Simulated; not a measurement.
# YZr3: further runs on a relaxed guess, part 3 of 3

This session takes a relaxed cell of YZr3 and sets out to see whether it has a gap, which orbitals make up the states near it and how charge is shared, tighten the relaxation, compute its phonons and repeat the electronic structure at other levels of theory.

DFT PBE, scalar-relativistic, plane waves, PAW.

### 6 Phonons on a q mesh

input.yaml reads:

```yaml
crystal:
  lattice:
    - [3.2450465967, 0.0, 0.0]
    - [0.0, 3.2450465967, 0.0]
    - [0.0, 0.0, 9.6228235421]
  atoms:
    - { symbol: "Y", position: [0.0, 0.0, 0.0] }
    - { symbol: Zr, position: [0.5, 0.5, 0.7286626079] }
    - { symbol: Zr, position: [0.0, 0.0, 0.5] }
    - { symbol: Zr, position: [0.5, 0.5, 0.2713373921] }
basis:
  ecutwfc: 420
kpoints:
  mp_grid: { grid: [14, 14, 6] }
hamiltonian:
  xc: pbe
scf:
  occupations: { method: fermi_dirac, width: 0.15 }
output:
  eigenvalues: true
phonons:
  method: dfpt
  eigenvectors: true
  qmesh: [2, 2, 1]
  temperatures: { t_max: 1000, t_step: 100 }
  qpath:
    path:
      - [[0.0, 0.0, 0.0], [0.0, 0.5, 0.0], [0.5, 0.5, 0.0], [0.0, 0.0, 0.0], [0.0, 0.0, 0.5], [0.0, 0.5, 0.5], [0.5, 0.5, 0.5], [0.0, 0.0, 0.5]]
      - [[0.0, 0.5, 0.0], [0.0, 0.5, 0.5]]
      - [[0.5, 0.5, 0.0], [0.5, 0.5, 0.5]]
    npoints: 8
```

On the command line:

```bash
> dft run input.yaml --threads 1 --pin off --max-ram 2560MiB --backend cpu --events-out ev --progress --plain --runs-dir out
```

Log:

```text
Warning: RAYON_NUM_THREADS=1 ignored (pool sized by the plan → 1); use --threads N
band count auto-derived: 30 (N_el = 47.0; filled up to band 24; 29 by the electrons, moments and atoms)
Engine: dft, aarch64-unknown-linux-gnu
Pseudopotentials: kind: paw
Pseudopotential: Y, paw, valence charge 11, recommended cutoff 420 eV (normal), Y.paw
Pseudopotential: Zr, paw, valence charge 12, recommended cutoff 420 eV (normal), Zr.paw
Functional definition: PBE
  parameter kappa = 0.804
  parameter beta = 0.06672455060314922
  exchange = pbe_x(kappa = kappa, mu = beta*pi^2/3)
  correlation = pbe_c(beta = beta)
Crystal: 4 atoms, lattice volume = 101.331 Å³
Basis set: ecut = 420 eV, 2017 PW (Γ), exchange–correlation on 48×48×144 points (8 copies of the dense FFT grid, shifted against one another)
Bands: 30, of which v1, the nominal top of the filled ones, is band 24 counted from 1 (23 counted from 0)
Symmetry: 16 space group operations
k-points: 144 of 1176
Non-local potential: Y, projectors of the file, l = 0: 3, l = 1: 2, l = 2: 2, l = 3: 1
Non-local potential: Zr, projectors of the file, l = 0: 3, l = 1: 2, l = 2: 2, l = 3: 2
PAW form: soft (Blöchl's): semilocal exchange-correlation on the pseudo side does not see the compensation charge
PAW one-centre angular grid: Y, 590 points (default); XC on 64 Gauss nodes
PAW one-centre angular grid: Zr, 590 points (default); XC on 64 Gauss nodes
Initial density: superposition of atomic densities (neutral atoms: chi_scale 0, normalization atom), corrected by the library's trained network
Initial wavefunctions: pseudopotential atomic-orbital guess
Functional: x = pbe(κ = 0.804, μ = 0.2195149727645171), c = pbe(β = 0.06672455060314922)
SCF iter   1: F=—  HF=-16400.041750 eV  |F-HF|=—  |Δ(HF+E_count)|=         —  Δρ=3.49e-3  dr2=1.52e-1  ethr=1.77e-3  ⟨swp⟩=4.8  Hψ=33366  notcnv=0  defer=2
automatic band count: the SCF goes on with 36 bands, as 30 were too few: the levels above may hold too much charge
preconditioner: auto → Kerker (q_TF=auto, 2.400 Å⁻¹)  [metal: Δε(μ)=0.008 eV  Ē_g=3.915 eV  σ=0.150 eV  W_gap=0.01  n_scr=26 (ndim 8)  ℏωp=14.3 eV  f_vac=0.000  D(μ)=6.23/eV (n_scr^D=66)]
SCF iter   2: F=—  HF=-16400.035518 eV  |F-HF|=—  |Δ(HF+E_count)|=   6.23e-3  Δρ=1.81e-3  dr2=3.34e-2  ethr=3.24e-4  ⟨swp⟩=1.0  Hψ=6336  notcnv=0  defer=2
SCF iter   3: F=—  HF=-16400.034455 eV  |F-HF|=—  |Δ(HF+E_count)|=   1.06e-3  Δρ=4.01e-4  dr2=1.69e-4  ethr=7.10e-5  ⟨swp⟩=1.0  Hψ=5168  notcnv=0  defer=2
SCF iter   4: F=—  HF=-16400.034468 eV  |F-HF|=—  |Δ(HF+E_count)|=   1.34e-5  Δρ=1.19e-4  dr2=2.70e-5  ethr=3.60e-7  ⟨swp⟩=2.5  Hψ=7871  notcnv=0  defer=2
SCF iter   5: F=—  HF=-16400.034466 eV  |F-HF|=—  |Δ(HF+E_count)|=   2.37e-6  Δρ=3.54e-5  dr2=8.41e-7  ethr=5.75e-8  ⟨swp⟩=1.0  Hψ=5168  notcnv=0  defer=2
SCF iter   6: F=—  HF=-16400.034466 eV  |F-HF|=—  |Δ(HF+E_count)|=   3.37e-7  Δρ=4.31e-6  dr2=3.20e-8  ethr=1.79e-9  ⟨swp⟩=2.5  Hψ=8828  notcnv=0  defer=2
SCF iter   7: F=—  HF=-16400.034466 eV  |F-HF|=—  |Δ(HF+E_count)|=  4.51e-10  Δρ=8.98e-7  dr2=1.02e-9  ethr=6.81e-11  ⟨swp⟩=2.4  Hψ=8033  notcnv=0  defer=2
SCF iter   8: F=—  HF=-16400.034466 eV  |F-HF|=—  |Δ(HF+E_count)|=  1.46e-11  Δρ=2.29e-7  dr2=4.58e-11  ethr=2.17e-12  ⟨swp⟩=2.9  Hψ=8995  notcnv=0  defer=2
SCF iter   9: F=-16400.034466 eV  HF=-16400.034466 eV  |F-HF|=0.00e0  |Δ(HF+E_count)|=  3.64e-12  Δρ=4.21e-8  dr2=1.83e-12  ethr=1.00e-12  ⟨swp⟩=5.5  Hψ=18220  notcnv=0
SCF 1 converged in 9 iterations: F = -16400.034466 eV  dr2 = 1.83e-12
phonons: the bands overlap, so this run is a metal and interpolates without the dipole-dipole term. If the crystal is really an insulator or semiconductor, its LO-TO splitting is missing
NSCF: frozen V_eff on 144 k-points
NSCF: frozen V_eff on 256 k-points
DFPT response loops at q = (0, 0, 0) (fractional): preconditioner auto → Kerker (q_TF=auto, 2.400 Å⁻¹) (partly filled bands, converged f_vac=0.000); β = 1.00, the filter's whole step (`scf.mixing.beta` (0.50) is not read by the response loops under this deck's `scf.mixing.preconditioner`; to damp them name `kerker` or `kerker_dos`, under which they read `scf.mixing.beta`, and type it under 1.00, their step now; both keys bind the ground state too); Broyden in place of MSR1
the response loops of the zone centre start from zero, take more passes and end by a threshold: the memory limit or budget leaves too little room for the subspace of the ground state's own states beside the solves, or none could be made (phonons.method)
NSCF: frozen V_eff on 512 k-points
DFPT response loops at q = (0, -0.5, 0) (fractional): mixed as the last ones told, above
phonons.qmesh, q = [0.0000, -0.5000, 0.0000]: its response loops start from zero, take more passes and end by a threshold: the memory limit or budget leaves too little room for the subspace of the ground state's own states beside the solves, or none could be made (phonons.method)
```

Wall time 20 min (1 thread of Arm Neoverse V2, shared host).

The run hit its time limit, so its numbers aren't used.

### 7 Zone-centre modes

Edit input.yaml of step 6 so:

```diff
@@ -23,9 +23 @@
   eigenvectors: true
-  qmesh: [2, 2, 1]
-  temperatures: { t_max: 1000, t_step: 100 }
-  qpath:
-    path:
-      - [[0.0, 0.0, 0.0], [0.0, 0.5, 0.0], [0.5, 0.5, 0.0], [0.0, 0.0, 0.0], [0.0, 0.0, 0.5], [0.0, 0.5, 0.5], [0.5, 0.5, 0.5], [0.0, 0.0, 0.5]]
-      - [[0.0, 0.5, 0.0], [0.0, 0.5, 0.5]]
-      - [[0.5, 0.5, 0.0], [0.5, 0.5, 0.5]]
-    npoints: 8
```

On the command line:

```bash
> dft run input.yaml --threads 1 --pin off --max-ram 2560MiB --backend cpu --events-out ev --progress --plain --runs-dir out
```

Log:

```text
Warning: RAYON_NUM_THREADS=1 ignored (pool sized by the plan → 1); use --threads N
band count auto-derived: 30 (N_el = 47.0; filled up to band 24; 29 by the electrons, moments and atoms)
zone centre: on kpoints.mp_grid the ground state, and the responses unless they are solved on pairs of k-points, stand on 256 of the mesh's 1176 k-points, reduced under 4 symmetry operations, with k and −k counted as one. Each operation leaves every solved displacement unchanged or reverses it
[... 9 set-up lines as earlier in the session ...]
Crystal: 4 atoms, lattice volume = 101.331 Å³
Basis set: ecut = 420 eV, 2017 PW (Γ), exchange–correlation on 48×48×144 points (8 copies of the dense FFT grid, shifted against one another)
Bands: 30, of which v1, the nominal top of the filled ones, is band 24 counted from 1 (23 counted from 0)
[... 1 set-up line as earlier in the session ...]
k-points: 256 of 1176 (irreducible under 4 space group operations, time reversal used)
[... 8 set-up lines as earlier in the session ...]
SCF iter   1: F=—  HF=-16400.041837 eV  |F-HF|=—  |Δ(HF+E_count)|=         —  Δρ=3.48e-3  dr2=1.52e-1  ethr=1.77e-3  ⟨swp⟩=4.8  Hψ=59150  notcnv=0  defer=4
automatic band count: the SCF goes on with 36 bands, as 30 were too few: the levels above may hold too much charge
preconditioner: auto → Kerker (q_TF=auto, 2.400 Å⁻¹)  [metal: Δε(μ)=0.008 eV  Ē_g=3.915 eV  σ=0.150 eV  W_gap=0.01  n_scr=26 (ndim 8)  ℏωp=14.3 eV  f_vac=0.000  D(μ)=6.23/eV (n_scr^D=66)]
SCF iter   2: F=—  HF=-16400.035524 eV  |F-HF|=—  |Δ(HF+E_count)|=   6.31e-3  Δρ=1.82e-3  dr2=3.35e-2  ethr=3.23e-4  ⟨swp⟩=1.0  Hψ=11264  notcnv=0  defer=4
SCF iter   3: F=—  HF=-16400.034456 eV  |F-HF|=—  |Δ(HF+E_count)|=   1.07e-3  Δρ=4.02e-4  dr2=1.78e-4  ethr=7.13e-5  ⟨swp⟩=1.0  Hψ=9193  notcnv=0  defer=4
SCF iter   4: F=—  HF=-16400.034468 eV  |F-HF|=—  |Δ(HF+E_count)|=   1.20e-5  Δρ=1.22e-4  dr2=3.08e-5  ethr=3.78e-7  ⟨swp⟩=2.5  Hψ=13908  notcnv=0  defer=4
SCF iter   5: F=—  HF=-16400.034465 eV  |F-HF|=—  |Δ(HF+E_count)|=   2.78e-6  Δρ=3.61e-5  dr2=9.54e-7  ethr=6.56e-8  ⟨swp⟩=1.0  Hψ=9193  notcnv=0  defer=4
SCF iter   6: F=—  HF=-16400.034466 eV  |F-HF|=—  |Δ(HF+E_count)|=   6.87e-7  Δρ=4.29e-6  dr2=3.06e-8  ethr=2.03e-9  ⟨swp⟩=2.5  Hψ=15474  notcnv=0  defer=4
SCF iter   7: F=—  HF=-16400.034466 eV  |F-HF|=—  |Δ(HF+E_count)|=  2.11e-10  Δρ=9.09e-7  dr2=1.05e-9  ethr=6.51e-11  ⟨swp⟩=2.5  Hψ=14324  notcnv=0  defer=4
SCF iter   8: F=—  HF=-16400.034466 eV  |F-HF|=—  |Δ(HF+E_count)|=  1.82e-11  Δρ=2.37e-7  dr2=4.73e-11  ethr=2.24e-12  ⟨swp⟩=2.8  Hψ=15799  notcnv=0  defer=4
SCF iter   9: F=-16400.034466 eV  HF=-16400.034466 eV  |F-HF|=3.64e-12  |Δ(HF+E_count)|=  3.64e-12  Δρ=4.23e-8  dr2=1.90e-12  ethr=1.00e-12  ⟨swp⟩=5.4  Hψ=32301  notcnv=0
SCF 1 converged in 9 iterations: F = -16400.034466 eV  dr2 = 1.90e-12
DFPT response loops at Γ: preconditioner auto → Kerker (q_TF=auto, 2.400 Å⁻¹) (partly filled bands, converged f_vac=0.000); β = 1.00, the filter's whole step (`scf.mixing.beta` (0.50) is not read by the response loops under this deck's `scf.mixing.preconditioner`; to damp them name `kerker` or `kerker_dos`, under which they read `scf.mixing.beta`, and type it under 1.00, their step now; both keys bind the ground state too); Broyden in place of MSR1
the run's response loops start from zero, take more passes and end by a threshold: the memory limit or budget leaves too little room for the subspace of the ground state's own states beside the solves, or none could be made (phonons.method)
```

Run time: 6.6 min. Hardware: 1 thread of Arm Neoverse V2, shared host.

The run hit its time limit, so its numbers aren't used.

### 8 Level of theory: LDA

input.yaml reads:

```yaml
crystal:
  lattice:
    - [3.2124719328, 0.0, 0.0]
    - [0.0, 3.2124719328, 0.0]
    - [0.0, 0.0, 9.7986631188]
  atoms:
    - { symbol: "Y", position: [0.0, 0.0, 0.0] }
    - { symbol: Zr, position: [0.5, 0.5, 0.7264849016] }
    - { symbol: Zr, position: [0.0, 0.0, 0.5] }
    - { symbol: Zr, position: [0.5, 0.5, 0.2735150984] }
basis:
  ecutwfc: 420
kpoints:
  mp_grid: { grid: [14, 14, 6] }
  band_path:
    path:
      - [[0.0, 0.0, 0.0], [0.0, 0.5, 0.0], [0.5, 0.5, 0.0], [0.0, 0.0, 0.0], [0.0, 0.0, 0.5], [0.0, 0.5, 0.5], [0.5, 0.5, 0.5], [0.0, 0.0, 0.5]]
      - [[0.0, 0.5, 0.0], [0.0, 0.5, 0.5]]
      - [[0.5, 0.5, 0.0], [0.5, 0.5, 0.5]]
    npoints: 14
hamiltonian:
  xc: lda
scf:
  occupations: { method: gaussian, width: 0.1 }
  n_extra_bands: 10
output:
  forces: true
  stress: true
  eigenvalues: true
  populations: true
  dos: { projected: true, de: 0.02, nscf_kmesh: { grid: [17, 17, 8] } }
  bader: true
```

On the command line:

```bash
> dft run input.yaml --threads 1 --pin off --max-ram 2560MiB --backend cpu --events-out ev --progress --plain --runs-dir out
```

Log, cut to the lines that bear on the results:

```text
Warning: RAYON_NUM_THREADS=1 ignored (pool sized by the plan → 1); use --threads N
scf.n_extra_bands = 10 over 24 filled bands (N_el = 47.0): the run solves 34 bands
[...]
[... 3 set-up lines as earlier in the session ...]
Functional definition: SPW92
[...]
Crystal: 4 atoms, lattice volume = 101.122 Å³
[...]
--- Band table (eV; the first three rows and the last of 144) ---
[...]
--- Löwdin populations: 4 sites ---
  site symbol       q [e]
     0      Y     11.0088
     1     Zr     11.9160
     2     Zr     11.9112
     3     Zr     11.9160
  spilling = 0.005273 (of n_electrons = 47.000000)
--- Bader charges: 4 sites ---
  site symbol  charge [e]  shift [e]
     0      Y      0.5401     0.0000
     1     Zr     -0.3133     0.0000
     2     Zr      0.0865     0.0000
     3     Zr     -0.3133     0.0000
  estimated error of the sums over rays = 3.0e-4 e
```

It took 60 s on 1 thread of Arm Neoverse V2, shared host; peak memory 0.73 GiB.

By site:

| atom | Löwdin electrons | Bader charge (e) | Bader volume (Å³) |
| --- | --- | --- | --- |
| Y1 | 11.01 | +0.54 | 23.7 |
| Zr2 | 11.92 | -0.31 | 27.4 |
| Zr3 | 11.91 | +0.09 | 22.5 |
| Zr4 | 11.92 | -0.31 | 27.4 |

The Löwdin counts miss 0.25 of the 47 electrons, which the atomic orbitals do not span, so they are no charges.

From bands.tsv, the levels nearest the Fermi level at the path's corners, in eV from the Fermi level:

```
point  band 20  band 21  band 22  band 23  band 24  band 25  band 26  band 27
    Γ    -2.73    -2.00    -0.92    -0.39     0.52     0.75     1.08     1.19
    X    -1.54    -0.55    -0.47    -0.14     0.12     0.65     0.87     0.99
    M    -1.92    -1.68    -1.55    -0.28    -0.28     0.06     0.06     2.00
    Γ    -2.73    -2.00    -0.92    -0.39     0.52     0.75     1.08     1.19
    Z    -2.49    -1.95    -1.20     0.18     0.38     0.53     1.29     1.29
    R    -1.96    -0.07    -0.01     0.27     0.38     0.47     0.55     0.71
    A    -1.91    -1.72    -1.72    -1.10    -1.10     1.56     1.56     1.80
    Z    -2.49    -1.95    -1.20     0.18     0.38     0.53     1.29     1.29
    X    -1.54    -0.55    -0.47    -0.14     0.12     0.65     0.87     0.99
    R    -1.96    -0.07    -0.01     0.27     0.38     0.47     0.55     0.71
    M    -1.92    -1.68    -1.55    -0.28    -0.28     0.06     0.06     2.00
    A    -1.91    -1.72    -1.72    -1.10    -1.10     1.56     1.56     1.80
```

States per cell in windows of 1 eV, from dos.tsv and pdos.tsv (zero at the Fermi level):

| from | to | total | Y 4d | Zr 5s | Zr 4d |
| --- | --- | --- | --- | --- | --- |
| -5 | -4 | 0.40 | 0.00 | 0.29 | 0.01 |
| -4 | -3 | 0.91 | 0.03 | 0.55 | 0.12 |
| -3 | -2 | 3.43 | 0.33 | 0.88 | 1.87 |
| -2 | -1 | 4.94 | 0.74 | 0.27 | 3.61 |
| -1 | 0 | 5.26 | 1.09 | 0.16 | 3.69 |
| 0 | 1 | 6.71 | 1.54 | 0.34 | 4.23 |
| 1 | 2 | 4.81 | 0.81 | 0.14 | 3.54 |
| 2 | 3 | 4.57 | 0.90 | 0.09 | 3.36 |

The solved bands begin to run out at 3.0 eV, so nothing above is shown.

Below -5 eV lie 32 or so more states.

### 9 The levels side by side

| level | gap (eV) | pressure (GPa) | CPU time | against the first |
| --- | --- | --- | --- | --- |
| PBE | 0.00 | 0.0 | 64 s | × 1 |
| LDA | 0.00 | -5.8 | 60 s | × 0.94 |

All at the geometry relaxed with the first.

### 10 Results

What follows sums up all 3 parts.

```
                       quantity                         value
                            gap                  none (metal)
      states at the Fermi level          5.86 per eV per cell
                  Bader charges  Y +0.65, Zr -0.38 to +0.11 e
                      gap (LDA)                  none (metal)
states at the Fermi level (LDA)          5.33 per eV per cell
            Bader charges (LDA)  Y +0.54, Zr -0.31 to +0.09 e
```

In words: There is no gap at this level. Of the projected weight within 0.25 eV of the Fermi level, the largest part is Zr 4d (66 %) and Y 4d (25 %). Charge transfer between the atoms is moderate (Bader charges up to 0.6 e). All levels find a metal. At this fixed cell LDA gives -5.8 GPa, so it would relax to a smaller volume.
